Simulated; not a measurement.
# AlGaH (quartet): correlated methods under varied settings at scale of all distances = 1.500

Aim: run AlGaH (quartet) at one geometry under a spread of methods and options, and see what each costs and gives.

Computed with an electronic-structure code, Gaussian basis. Level: the settings change from run to run.

12 further runs of the same task are left out: 8 that didn't finish, 4 set aside as unsound or not needed.

## Step 1: The geometry

The geometry derives from a PBE0/def2-TZVP stationary point (not a proven minimum). All distances are scaled together. No spin-orbit coupling is included. The filled d shell of Ga may be among the frozen orbitals whatever the setting's name suggests; the logs give the count.

3 atoms, charge 0, spin multiplicity 4.

Atoms are counted from 1 here; the program's logs count them from 0.

No contacts short enough for the rule that draws bonds.

Coordinates:

```xyz
3

Al    0.0000    0.0000    0.3809
Ga    0.0000    0.0000   -3.1345
H     0.0000    0.0000    2.7537
```

## Step 2: NEVPT2(7,7)/6-31G*

in.yaml reads:

```yaml
crystal:
  periodic: [false, false, false]
  atoms:
    - {symbol: Al, position_ang: [0.000000, 0.000000, 0.380850]}
    - {symbol: Ga, position_ang: [0.000000, 0.000000, -3.134550]}
    - {symbol: H, position_ang: [0.000000, 0.000000, 2.753700]}
basis:
  gaussian: {orbitals: "6-31G*"}
magnetization: {spin_polarized: false, initial_magnetization: 3}
correlation: {method: sc_nevpt2, electrons: outside_noble_gas, active_space: {window: {electrons: 7, orbitals: 7}}}
output: {forces: true}
```

On the command line:

```sh
$ dft run in.yaml --threads 1 --pin off --events-out ev --progress --plain --max-ram 2393MiB
```

What it wrote, shortened:

```text
Functional definition: HF
  name "HF"
  cite "Fock, Z. Phys. 61, 126 (1930) doi:10.1007/BF01340294"
  parent pbe
[...]
508 factors; integrals over basis functions are off by at most 3.7e-4 eV
[...]
mean field -58920.74856309 eV, -2165.2975717757 hartree, gradient 2.6e-6 eV, S^2 3.750000; 19 other end points of the search recorded, 0 dependent functions left out
reference -58920.74856309 eV, -2165.2975717757 hartree; 24, 21 occupied and 32, 35 virtual orbitals, 508 factors
state -58921.66206017 eV, -2165.3311421741 hartree
state -58921.66206017 eV, -2165.3311421741 hartree; corrected -58922.84469120 eV, -2165.3746030630 hartree
state -58921.55016812 eV, -2165.3270302171 hartree
state -58921.55016812 eV, -2165.3270302171 hartree; corrected -58922.82080753 eV, -2165.3737253542 hartree
state -58921.66206017 eV, -2165.3311421741 hartree; corrected -58922.84469120 eV, -2165.3746030630 hartree
state -58921.36240833 eV, -2165.3201301723 hartree
state -58921.36240833 eV, -2165.3201301723 hartree; corrected -58922.74164783 eV, -2165.3708162890 hartree
state -58921.66206017 eV, -2165.3311421741 hartree; corrected -58922.84469120 eV, -2165.3746030630 hartree
state -58921.56638631 eV, -2165.3276262247 hartree
state -58921.56638631 eV, -2165.3276262247 hartree; corrected -58922.84322707 eV, -2165.3745492573 hartree
state -58921.66206017 eV, -2165.3311421741 hartree; corrected -58922.84469120 eV, -2165.3746030630 hartree
[...]
Total energy: -58922.84469120 eV, -2165.3746030630 hartree
Atom 0 at     0.000000     0.000000     0.380850 Å, force     0.000000     0.000000     0.377341 eV/Å
Atom 1 at     0.000000     0.000000    -3.134550 Å, force    -0.000000     0.000000     0.416865 eV/Å
Atom 2 at     0.000000     0.000000     2.753700 Å, force    -0.000000    -0.000000    -0.794207 eV/Å
Dipole moment:    -0.000000    -0.000000    -0.085151 e Å
```

Wall time 36 s (1 thread of Arm Neoverse V2, shared host).

From the report: 221 determinants; active occupations 1.96, 1.91, 1.00, 1.00, 1.00, 0.09, 0.04.

## Step 3: CCSD(T) on UHF/6-31G

in.yaml reads:

```yaml
crystal:
  periodic: [false, false, false]
  atoms:
    - {symbol: Al, position_ang: [0.000000, 0.000000, 0.380850]}
    - {symbol: Ga, position_ang: [0.000000, 0.000000, -3.134550]}
    - {symbol: H, position_ang: [0.000000, 0.000000, 2.753700]}
basis:
  gaussian: {orbitals: 6-31G}
magnetization: {spin_polarized: true, initial_magnetization: 3}
correlation: {method: ccsd_t, electrons: valence}
```

Same command.

What it wrote, shortened:

```text
Functional definition: HF
  name "HF"
  cite "Fock, Z. Phys. 61, 126 (1930) doi:10.1007/BF01340294"
  parent pbe
[...]
420 factors; integrals over basis functions are off by at most 4.2e-4 eV
[...]
mean field -58919.54478881 eV, -2165.2533338868 hartree, gradient 2.4e-6 eV, S^2 3.829406; 26 other end points of the search recorded, 0 dependent functions left out
determinant -58919.54478881 eV, -2165.2533338868 hartree, with singles and doubles -58925.51731446 eV, -2165.4728201562 hartree
determinant -58919.46031432 eV, -2165.2502295067 hartree, with singles and doubles -58925.43824966 eV, -2165.4699145783 hartree
determinant -58919.27647786 eV, -2165.2434736412 hartree, with singles and doubles -58925.12783346 eV, -2165.4585069937 hartree
determinant -58919.08095964 eV, -2165.2362884795 hartree, with singles and doubles -58925.54404286 eV, -2165.4738024068 hartree
[...]
determinant -58919.08095964 eV, -2165.2362884795 hartree, with singles and doubles -58925.55830958 eV, -2165.4743266990 hartree
determinant -58917.90213146 eV, -2165.1929673426 hartree, with singles and doubles -58924.83680862 eV, -2165.4478120280 hartree
determinant -58916.91626598 eV, -2165.1567374546 hartree, with no singles and doubles
determinant -58916.84414402 eV, -2165.1540870213 hartree, with singles and doubles -58922.75644365 eV, -2165.3713600255 hartree
14 core orbitals not correlated: weight in the atoms' cores, before any rotation towards them, 1.000 or more for the frozen orbitals, at most 0.000 for the correlated occupied ones
reference -58919.54478881 eV, -2165.2533338868 hartree; 10, 7 occupied and 20, 23 virtual orbitals, 420 factors
second order -5.61953854 eV of doubles, -0.00000000 eV of singles
cycle   1  -6.01840372 eV  change   -2.4e-6 eV  update   2.9e-6
perturbative correction -0.11439709 eV, -0.0042040154 hartree
Total energy: -58925.67758961 eV, -2165.4787101594 hartree
```

It took 29 s on 1 thread of Arm Neoverse V2, shared host.

From the report: ⟨S²⟩ of the determinant 3.829 (pure quartet: 3.75); correlation -6.1328 eV; T1 0.052; largest double amplitude 0.28.

## Step 4: BCCD on UHF/aug-cc-pVDZ

Edit in.yaml of step 3 so:

```diff
@@ -7,4 +7,4 @@
 basis:
-  gaussian: {orbitals: 6-31G}
+  gaussian: {orbitals: aug-cc-pVDZ}
 magnetization: {spin_polarized: true, initial_magnetization: 3}
-correlation: {method: ccsd_t, electrons: valence}
+correlation: {method: bccd, electrons: outside_noble_gas}
```

Same command.

What it wrote, shortened:

```text
Functional definition: HF
  name "HF"
  cite "Fock, Z. Phys. 61, 126 (1930) doi:10.1007/BF01340294"
  parent pbe
[...]
766 factors; integrals over basis functions are off by at most 5.5e-4 eV
[...]
mean field -58928.23873760 eV, -2165.5728306118 hartree, gradient 2.4e-6 eV, S^2 3.866179; 27 other end points of the search recorded, 0 dependent functions left out
determinant -58928.23873760 eV, -2165.5728306118 hartree, with singles and doubles -58931.05134295 eV, -2165.6761919523 hartree
determinant -58928.19277288 eV, -2165.5711414397 hartree, with singles and doubles -58931.03784362 eV, -2165.6756958607 hartree
determinant -58927.96173662 eV, -2165.5626510137 hartree, with singles and doubles -58930.70661914 eV, -2165.6635235857 hartree
determinant -58927.81147457 eV, -2165.5571289850 hartree, with singles and doubles -58931.00661089 eV, -2165.6745480793 hartree
[...]
determinant -58928.23873760 eV, -2165.5728306118 hartree, with singles and doubles -58931.05378919 eV, -2165.6762818497 hartree
determinant -58928.19277288 eV, -2165.5711414397 hartree, with singles and doubles -58931.03063713 eV, -2165.6754310272 hartree
determinant -58927.96173662 eV, -2165.5626510137 hartree, with singles and doubles -58930.70375429 eV, -2165.6634183044 hartree
determinant -58927.81147457 eV, -2165.5571289850 hartree, with singles and doubles -58931.01294765 eV, -2165.6747809510 hartree
19 core orbitals not correlated: weight in the atoms' cores, before any rotation towards them, 1.000 or more for the frozen orbitals, at most 0.000 for the correlated occupied ones
reference -58928.23873760 eV, -2165.5728306118 hartree; 5, 2 occupied and 48, 51 virtual orbitals, 766 factors
second order -1.82322063 eV of doubles, -0.00000000 eV of singles
cycle   1  -2.82407902 eV  change   -9.0e-3 eV  update   2.2e-2
[...]
cycle  17  -2.80223202 eV  change    3.7e-6 eV  update   4.7e-6
Total energy: -58931.04096962 eV, -2165.6758107392 hartree
```

Wall time 44 s (1 thread of Arm Neoverse V2, shared host).

From the report: ⟨S²⟩ of the determinant 3.866 (pure quartet: 3.75); correlation -2.8022 eV; largest double amplitude 0.15.

## Step 5: CCSDT on UHF/6-31G

Edit in.yaml of step 4 so:

```diff
@@ -7,4 +7,5 @@
 basis:
-  gaussian: {orbitals: aug-cc-pVDZ}
+  gaussian: {orbitals: 6-31G}
 magnetization: {spin_polarized: true, initial_magnetization: 3}
-correlation: {method: bccd, electrons: outside_noble_gas}
+correlation: {method: ccsdt, electrons: outside_noble_gas}
+scf: {lower_state_search: off}
```

Launched as before.

What it wrote, shortened:

```text
Functional definition: HF
  name "HF"
  cite "Fock, Z. Phys. 61, 126 (1930) doi:10.1007/BF01340294"
  parent pbe
[...]
711 factors; integrals over basis functions are off by at most 1.8e-7 eV
[...]
mean field -58919.54497163 eV, -2165.2533406052 hartree, gradient 2.1e-6 eV, S^2 3.829406; 0 other end points of the search recorded, 0 dependent functions left out
19 core orbitals not correlated: weight in the atoms' cores, before any rotation towards them, 1.000 or more for the frozen orbitals, at most 0.000 for the correlated occupied ones
reference -58919.54497163 eV, -2165.2533406052 hartree; 5, 2 occupied and 20, 23 virtual orbitals, 711 factors
second order -1.03297734 eV of doubles, -0.00000000 eV of singles
cycle   1  -1.41802206 eV  change   -3.9e-1 eV  update   8.5e-2
[...]
cycle  30  -2.01825673 eV  change    1.7e-7 eV  update   4.8e-7
WARN: these amplitudes may be one of several solutions (largest doubles amplitude 0.53, level shift 0.00 eV)
Total energy: -58921.56322836 eV, -2165.3275101721 hartree
Checks for a lower state left out: stability, starts, cluster_reference, orbital_swaps, neighbouring_geometries, increment
```

Run time: 2 s. Hardware: 1 thread of Arm Neoverse V2, shared host.

From the report: ⟨S²⟩ of the determinant 3.829 (pure quartet: 3.75); correlation -2.0183 eV; T1 0.130; largest double amplitude 0.53. The report flags that the cluster equations may have other roots.

## Step 6: CCSDT(Q)/B on UHF/6-31G

Edit in.yaml of step 5 so:

```diff
@@ -9,3 +9,2 @@
 magnetization: {spin_polarized: true, initial_magnetization: 3}
-correlation: {method: ccsdt, electrons: outside_noble_gas}
-scf: {lower_state_search: off}
+correlation: {method: ccsdt_q_b, electrons: outside_noble_gas}
```

Same command.

What it wrote, shortened:

```text
Functional definition: HF
  name "HF"
  cite "Fock, Z. Phys. 61, 126 (1930) doi:10.1007/BF01340294"
  parent pbe
[...]
711 factors; integrals over basis functions are off by at most 1.8e-7 eV
[...]
mean field -58919.54497163 eV, -2165.2533406052 hartree, gradient 2.1e-6 eV, S^2 3.829406; 26 other end points of the search recorded, 0 dependent functions left out
determinant -58919.54497163 eV, -2165.2533406052 hartree, with singles and doubles -58921.38586757 eV, -2165.3209922833 hartree
determinant -58919.46046437 eV, -2165.2502350210 hartree, with singles and doubles -58921.29364554 eV, -2165.3176031862 hartree
determinant -58919.27669754 eV, -2165.2434817144 hartree, with singles and doubles -58920.98512419 eV, -2165.3062652358 hartree
determinant -58919.08113390 eV, -2165.2362948831 hartree, with singles and doubles -58921.40093348 eV, -2165.3215459453 hartree
[...]
determinant -58916.84430328 eV, -2165.1540928741 hartree, with singles and doubles -58918.60596833 eV, -2165.2188328708 hartree
determinant -58916.17730148 eV, -2165.1295810102 hartree, with singles and doubles -58921.76860134 eV, -2165.3350574900 hartree
determinant -58916.74437326 eV, -2165.1504205135 hartree, with singles and doubles -58921.04243697 eV, -2165.3083714416 hartree
19 core orbitals not correlated: weight in the atoms' cores, before any rotation towards them, 1.000 or more for the frozen orbitals, at most 0.000 for the correlated occupied ones
reference -58919.54497163 eV, -2165.2533406052 hartree; 5, 2 occupied and 20, 23 virtual orbitals, 711 factors
second order -1.03297734 eV of doubles, -0.00000000 eV of singles
cycle   1  -1.41802206 eV  change   -3.9e-1 eV  update   8.5e-2
[...]
cycle  30  -2.01825673 eV  change    1.7e-7 eV  update   4.8e-7
perturbative correction -0.00941349 eV, -0.0003459395 hartree
WARN: these amplitudes may be one of several solutions (largest doubles amplitude 0.53, level shift 0.00 eV)
Total energy: -58921.57264185 eV, -2165.3278561116 hartree
```

Wall time 22 s (1 thread of Arm Neoverse V2, shared host).

From the report: ⟨S²⟩ of the determinant 3.829 (pure quartet: 3.75); correlation -2.0277 eV; T1 0.130; largest double amplitude 0.53. The report flags that the cluster equations may have other roots.

(Part 1 of 2 ends here.)
